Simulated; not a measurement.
# CH₈GeN₂: a spread of methods and bases

How do the results and run time of CH₈GeN₂ respond when the settings are drawn wide?

Program: an electronic-structure code, Gaussian basis. Level of theory: the settings change from run to run. These are calculated values, not measurements.

**1. The relaxed structure**

The geometry comes from an earlier relaxation with PBE0-D4 in a triple-zeta def2 set; it is a stationary point, not always the lowest conformer.

12 atoms, charge 0, spin multiplicity 1.

Atoms are counted from 1 here; the program's logs count them from 0.

Bond lengths: C1–N2 1.447 Å, C1–H5 1.094 Å, C1–H6 1.100 Å, C1–H7 1.094 Å, N2–Ge3 1.828 Å, N2–H8 1.010 Å, Ge3–N4 1.832 Å, Ge3–H9 1.547 Å, Ge3–H10 1.549 Å, N4–H11 1.010 Å, N4–H12 1.010 Å. Angles: N2–C1–H5 110.5°, N2–C1–H6 114.7°, N2–C1–H7 109.6°, H5–C1–H6 107.7°, H5–C1–H7 106.8°, H6–C1–H7 107.3°, C1–N2–Ge3 120.7°, C1–N2–H8 112.8°, Ge3–N2–H8 113.1°, N2–Ge3–N4 104.0°, N2–Ge3–H9 104.7°, N2–Ge3–H10 116.6°, N4–Ge3–H9 117.1°, N4–Ge3–H10 105.3°, H9–Ge3–H10 109.5°, Ge3–N4–H11 114.9°, Ge3–N4–H12 115.1°, H11–N4–H12 109.3°.

Coordinates:

```xyz
12
charge 0, multiplicity 1
C    -0.5065    1.8556    0.4063
N    -0.4908    0.4158    0.5511
Ge    0.4256   -0.6307   -0.6354
N     0.3846   -2.2984    0.1216
H    -0.8289    2.3301    1.3383
H    -1.1542    2.2295   -0.3999
H     0.5065    2.2139    0.2020
H    -1.3945    0.0378    0.7968
H     1.8092    0.0481   -0.7720
H    -0.2065   -0.8042   -2.0387
H     0.9264   -2.3937    0.9687
H     0.6062   -3.0587   -0.5046
```

**2. B97/6-31G***

This run has charge +1, multiplicity 2, the search for lower states set to full.

Contents of in.yaml:

```yaml
crystal:
  periodic: [false, false, false]
  atoms:
    - {symbol: C, position_ang: [-0.506481, 1.855573, 0.406315]}
    - {symbol: N, position_ang: [-0.490807, 0.415753, 0.551066]}
    - {symbol: Ge, position_ang: [0.425555, -0.630749, -0.635449]}
    - {symbol: N, position_ang: [0.384555, -2.298388, 0.121644]}
    - {symbol: H, position_ang: [-0.828858, 2.330102, 1.338333]}
    - {symbol: H, position_ang: [-1.154202, 2.229482, -0.399947]}
    - {symbol: H, position_ang: [0.506459, 2.213939, 0.202025]}
    - {symbol: H, position_ang: [-1.394537, 0.037815, 0.796772]}
    - {symbol: H, position_ang: [1.809244, 0.048081, -0.772036]}
    - {symbol: H, position_ang: [-0.206549, -0.804210, -2.038698]}
    - {symbol: H, position_ang: [0.926407, -2.393681, 0.968727]}
    - {symbol: H, position_ang: [0.606216, -3.058715, -0.504552]}
basis:
  gaussian: {orbitals: "6-31G*"}
total_charge: 1
magnetization: {spin_polarized: true, initial_magnetization: 1}
hamiltonian: {xc: {name: B97}}
scf: {lower_state_search: full}
output: {forces: true}
```

The run is started by

```sh
$ dft run in.yaml --threads 4 --pin off --events-out ev --progress --plain --max-ram 10444MiB
```

The log of the run (excerpt; [...] marks lines left out):

```text
Functional definition: B97
  name "B97"
  cite "Becke, J. Chem. Phys. 107, 8554 (1997) doi:10.1063/1.475007"
[...]
      + integral(e_c_pw_opposite_spin*poly(b97_u_opposite, cos0, cos1, cos2))
984 factors; integrals over basis functions are off by at most 6.0e-4 eV
[...]
mean field -60645.50011688 eV, -2228.6810222989 hartree, gradient 1.7e-5 eV, S^2 0.757505; 8 other end points of the search recorded, 0 dependent functions left out
[...]
reference -60645.50013951 eV, -2228.6810231306 hartree; 30, 29 occupied and 66, 67 virtual orbitals, 984 factors
Total energy: -60645.50013951 eV, -2228.6810231306 hartree
Atom 0 at    -0.506481     1.855573     0.406315 Å, force     0.952816     0.259048     0.648842 eV/Å
Atom 1 at    -0.490807     0.415753     0.551066 Å, force    -1.284670     1.630740    -0.237698 eV/Å
Atom 2 at     0.425555    -0.630749    -0.635449 Å, force     2.078093    -1.218812    -1.784468 eV/Å
Atom 3 at     0.384555    -2.298388     0.121644 Å, force    -0.174947     0.278014     0.199368 eV/Å
Atom 4 at    -0.828858     2.330102     1.338333 Å, force    -0.337206    -0.046277     0.149571 eV/Å
Atom 5 at    -1.154202     2.229482    -0.399947 Å, force    -0.339223    -0.266682    -0.139002 eV/Å
Atom 6 at     0.506459     2.213939     0.202025 Å, force     0.097818    -0.064231    -0.146176 eV/Å
Atom 7 at    -1.394537     0.037815     0.796772 Å, force    -0.588469    -0.274435     0.705075 eV/Å
Atom 8 at     1.809244     0.048081    -0.772036 Å, force    -0.168754     0.072780     0.209266 eV/Å
Atom 9 at    -0.206549    -0.804210    -2.038698 Å, force    -0.339266     0.189042     0.269444 eV/Å
Atom 10 at     0.926407    -2.393681     0.968727 Å, force     0.186243    -0.181226     0.415131 eV/Å
Atom 11 at     0.606216    -3.058715    -0.504552 Å, force    -0.082435    -0.377961    -0.289352 eV/Å
Dipole moment:    -0.239786     0.302951     0.257403 e Å
```

It took 12 s on 4 threads of Intel Xeon 6975P-C, shared host; peak memory 0.53 GiB.

Largest force 2.998 eV/Å, ⟨S²⟩ 0.758.

**3. LC-wPBE/def2-mTZVP**

Set apart from the defaults: multiplicity 3, density fitting with def2-universal-jkfit, a point charge of 1.00 e beside it.

Changes to in.yaml since step 2:

```diff
@@ -16,7 +16,5 @@
 basis:
-  gaussian: {orbitals: "6-31G*"}
-total_charge: 1
-magnetization: {spin_polarized: true, initial_magnetization: 1}
-hamiltonian: {xc: {name: B97}}
-scf: {lower_state_search: full}
+  gaussian: {orbitals: def2-mTZVP, fitting: {mean_field: def2-universal-jkfit}, point_charges: [{charge: 1.00, position_ang: [5.984, 0.414, -0.784]}]}
+magnetization: {spin_polarized: true, initial_magnetization: 2}
+hamiltonian: {xc: {name: LC-wPBE}}
 output: {forces: true}
```

Launched as before.

The log of the run (excerpt; [...] marks lines left out):

```text
Functional definition: LC-wPBE
  name "LC-wPBE"
  cite "Vydrov & Scuseria, J. Chem. Phys. 125, 234109 (2006) doi:10.1063/1.2409292"
  cite "Heyd & Scuseria, J. Chem. Phys. 120, 7274 (2004) doi:10.1063/1.1668634"
  cite "Ernzerhof & Perdew, J. Chem. Phys. 109, 3313 (1998) doi:10.1063/1.476928"
  cite "Perdew, Burke & Ernzerhof, Phys. Rev. Lett. 77, 3865 (1996) doi:10.1103/PhysRevLett.77.3865"
  parent pbe
[...]
639 factors; integrals over basis functions are off by at most 6.1e-1 eV
639 factors; integrals over basis functions are off by at most 1.4e-6 eV
[...]
mean field -60651.39697124 eV, -2228.8977276998 hartree, gradient 2.3e-5 eV, S^2 2.007358; 4 other end points of the search recorded, 0 dependent functions left out
[...]
reference -60651.39697125 eV, -2228.8977277001 hartree; 31, 29 occupied and 86, 88 virtual orbitals, 639 factors
[...]
Atom 2 at     0.425555    -0.630749    -0.635449 Å, force     2.970188    -1.397208    -4.719298 eV/Å
Atom 3 at     0.384555    -2.298388     0.121644 Å, force    -0.247236     0.338474     0.809423 eV/Å
Atom 4 at    -0.828858     2.330102     1.338333 Å, force    -0.271859    -0.226925     0.004140 eV/Å
Atom 5 at    -1.154202     2.229482    -0.399947 Å, force    -0.085317    -0.642982    -0.030042 eV/Å
Atom 6 at     0.506459     2.213939     0.202025 Å, force    -0.148628    -0.203140    -0.231801 eV/Å
Atom 7 at    -1.394537     0.037815     0.796772 Å, force    -1.014914    -0.204814     1.067492 eV/Å
Atom 8 at     1.809244     0.048081    -0.772036 Å, force     0.369720    -0.407724     0.094473 eV/Å
Atom 9 at    -0.206549    -0.804210    -2.038698 Å, force     0.222422    -0.298369     0.187723 eV/Å
Atom 10 at     0.926407    -2.393681     0.968727 Å, force    -0.038415    -0.216546     0.111887 eV/Å
Atom 11 at     0.606216    -3.058715    -0.504552 Å, force    -0.028961     0.193484    -0.074310 eV/Å
Dipole moment:    -0.587605     0.474653     0.687556 e Å
```

Wall time 2.6 s (4 threads of Intel Xeon 6975P-C, shared host).

Largest force 5.749 eV/Å, dipole 4.91 D, ⟨S²⟩ 2.007.

**4. r2SCAN50/aug-cc-pVDZ**

Options: D3(BJ) with three-body dispersion, the search for lower states set to light.

Changes to in.yaml since step 3:

```diff
@@ -16,5 +16,4 @@
 basis:
-  gaussian: {orbitals: def2-mTZVP, fitting: {mean_field: def2-universal-jkfit}, point_charges: [{charge: 1.00, position_ang: [5.984, 0.414, -0.784]}]}
-magnetization: {spin_polarized: true, initial_magnetization: 2}
-hamiltonian: {xc: {name: LC-wPBE}}
-output: {forces: true}
+  gaussian: {orbitals: aug-cc-pVDZ}
+hamiltonian: {xc: {name: r2SCAN50}, dispersion: d3bjatm}
+scf: {lower_state_search: light}
```

Launched as before.

The log of the run (excerpt; [...] marks lines left out):

```text
Functional definition: r2SCAN50
  name "r2SCAN50"
  cite "Bursch, Neugebauer, Ehlert & Grimme, J. Chem. Phys. 156, 134105 (2022) doi:10.1063/5.0086040"
  cite "Furness, Kaplan, Ning, Perdew & Sun, J. Phys. Chem. Lett. 11, 8208 (2020) doi:10.1021/acs.jpclett.0c02405"
  cite "Furness, Kaplan, Ning, Perdew & Sun, J. Phys. Chem. Lett. 11, 9248 (2020) doi:10.1021/acs.jpclett.0c03077"
  parent r2scan
[...]
1851 factors; their error is unknown
[...]
mean field -60661.20033504 eV, -2229.2579946745 hartree, gradient 3.1e-5 eV, S^2 0.000000; 0 other end points of the search recorded, 0 dependent functions left out
reference -60661.20035339 eV, -2229.2579953487 hartree; 30, 30 occupied and 147, 147 virtual orbitals, 1851 factors
Total energy: -60661.27893386 eV, -2229.2608831278 hartree
```

It took 2.4 s on 4 threads of Intel Xeon 6975P-C, shared host.

**5. r2SCANh/x2c-TZVPPall**

This run has charge +1, multiplicity 2, D4 dispersion.

Changes to in.yaml since step 4:

```diff
@@ -16,4 +16,5 @@
 basis:
-  gaussian: {orbitals: aug-cc-pVDZ}
-hamiltonian: {xc: {name: r2SCAN50}, dispersion: d3bjatm}
-scf: {lower_state_search: light}
+  gaussian: {orbitals: x2c-TZVPPall}
+total_charge: 1
+magnetization: {spin_polarized: true, initial_magnetization: 1}
+hamiltonian: {xc: {name: r2SCANh}, dispersion: d4}
```

Same command.

The log of the run (excerpt; [...] marks lines left out):

```text
Functional definition: r2SCANh
  name "r2SCANh"
  cite "Bursch, Neugebauer, Ehlert & Grimme, J. Chem. Phys. 156, 134105 (2022) doi:10.1063/5.0086040"
  cite "Furness, Kaplan, Ning, Perdew & Sun, J. Phys. Chem. Lett. 11, 8208 (2020) doi:10.1021/acs.jpclett.0c02405"
  cite "Furness, Kaplan, Ning, Perdew & Sun, J. Phys. Chem. Lett. 11, 9248 (2020) doi:10.1021/acs.jpclett.0c03077"
  parent r2scan
[...]
1353 factors; their error is unknown
[...]
mean field -61251.10084762 eV, -2250.9364386627 hartree, gradient 2.4e-5 eV, S^2 0.759685; 3 other end points of the search recorded, 0 dependent functions left out
reference -61251.10086100 eV, -2250.9364391546 hartree; 30, 29 occupied and 223, 224 virtual orbitals, 1353 factors
Total energy: -61251.14863868 eV, -2250.9381949518 hartree
Relativity: scalar
```

Wall time 8.5 s (4 threads of Intel Xeon 6975P-C, shared host); peak memory 0.96 GiB.

⟨S²⟩ 0.760.

**6. r2SCAN/aug-cc-pVDZ**

Set apart from the defaults: unrestricted orbitals, a point charge of 1.00 e beside it, rVV10 dispersion, high accuracy.

Changes to in.yaml since step 5:

```diff
@@ -16,5 +16,6 @@
 basis:
-  gaussian: {orbitals: x2c-TZVPPall}
-total_charge: 1
-magnetization: {spin_polarized: true, initial_magnetization: 1}
-hamiltonian: {xc: {name: r2SCANh}, dispersion: d4}
+  gaussian: {orbitals: aug-cc-pVDZ, point_charges: [{charge: 1.00, position_ang: [6.155, 0.949, 0.625]}]}
+magnetization: {spin_polarized: true, initial_magnetization: 0}
+hamiltonian: {xc: {name: r2SCAN}, dispersion: rvv10}
+accuracy: high
+output: {forces: true}
```

Same command.

The log of the run (excerpt; [...] marks lines left out):

```text
Functional definition: r2SCAN+rVV10
  name "r2SCAN+rVV10"
  cite "Furness, Kaplan, Ning, Perdew & Sun, J. Phys. Chem. Lett. 11, 8208 (2020) doi:10.1021/acs.jpclett.0c02405"
  cite "Furness, Kaplan, Ning, Perdew & Sun, J. Phys. Chem. Lett. 11, 9248 (2020) doi:10.1021/acs.jpclett.0c03077"
  cite "Vydrov & Van Voorhis, J. Chem. Phys. 133, 244103 (2010) doi:10.1063/1.3521275"
  cite "Sabatini, Gorni & de Gironcoli, Phys. Rev. B 87, 041108(R) (2013) doi:10.1103/PhysRevB.87.041108"
  cite "Ning et al., Phys. Rev. B 106, 075422 (2022) doi:10.1103/PhysRevB.106.075422"
  parent "r2scan"
[...]
3592 factors; integrals over basis functions are off by at most 4.5e-9 eV
[...]
mean field -60660.47204512 eV, -2229.2312305135 hartree, gradient 1.2e-8 eV, S^2 0.000000; 0 other end points of the search recorded, 0 dependent functions left out
[...]
Atom 2 at     0.425555    -0.630749    -0.635449 Å, force    -0.313571    -0.072548    -0.395465 eV/Å
Atom 3 at     0.384555    -2.298388     0.121644 Å, force    -0.123107     0.134992     0.040396 eV/Å
Atom 4 at    -0.828858     2.330102     1.338333 Å, force    -0.073630     0.083249     0.179687 eV/Å
Atom 5 at    -1.154202     2.229482    -0.399947 Å, force    -0.116342     0.074497    -0.152689 eV/Å
Atom 6 at     0.506459     2.213939     0.202025 Å, force     0.244733     0.085021    -0.060799 eV/Å
Atom 7 at    -1.394537     0.037815     0.796772 Å, force    -0.259746    -0.121066     0.049665 eV/Å
Atom 8 at     1.809244     0.048081    -0.772036 Å, force     0.196918     0.117429     0.035354 eV/Å
Atom 9 at    -0.206549    -0.804210    -2.038698 Å, force     0.100942     0.020018     0.022669 eV/Å
Atom 10 at     0.926407    -2.393681     0.968727 Å, force     0.105807    -0.096180     0.252383 eV/Å
Atom 11 at     0.606216    -3.058715    -0.504552 Å, force     0.052253    -0.249331    -0.154844 eV/Å
Dipole moment:    -0.177460    -0.071058    -0.055893 e Å
```

It took 21 s on 4 threads of Intel Xeon 6975P-C, shared host; peak memory 1.2 GiB.

Largest force 0.510 eV/Å, dipole 0.96 D, ⟨S²⟩ 0.000.

(Continued in part 2 of 2.)
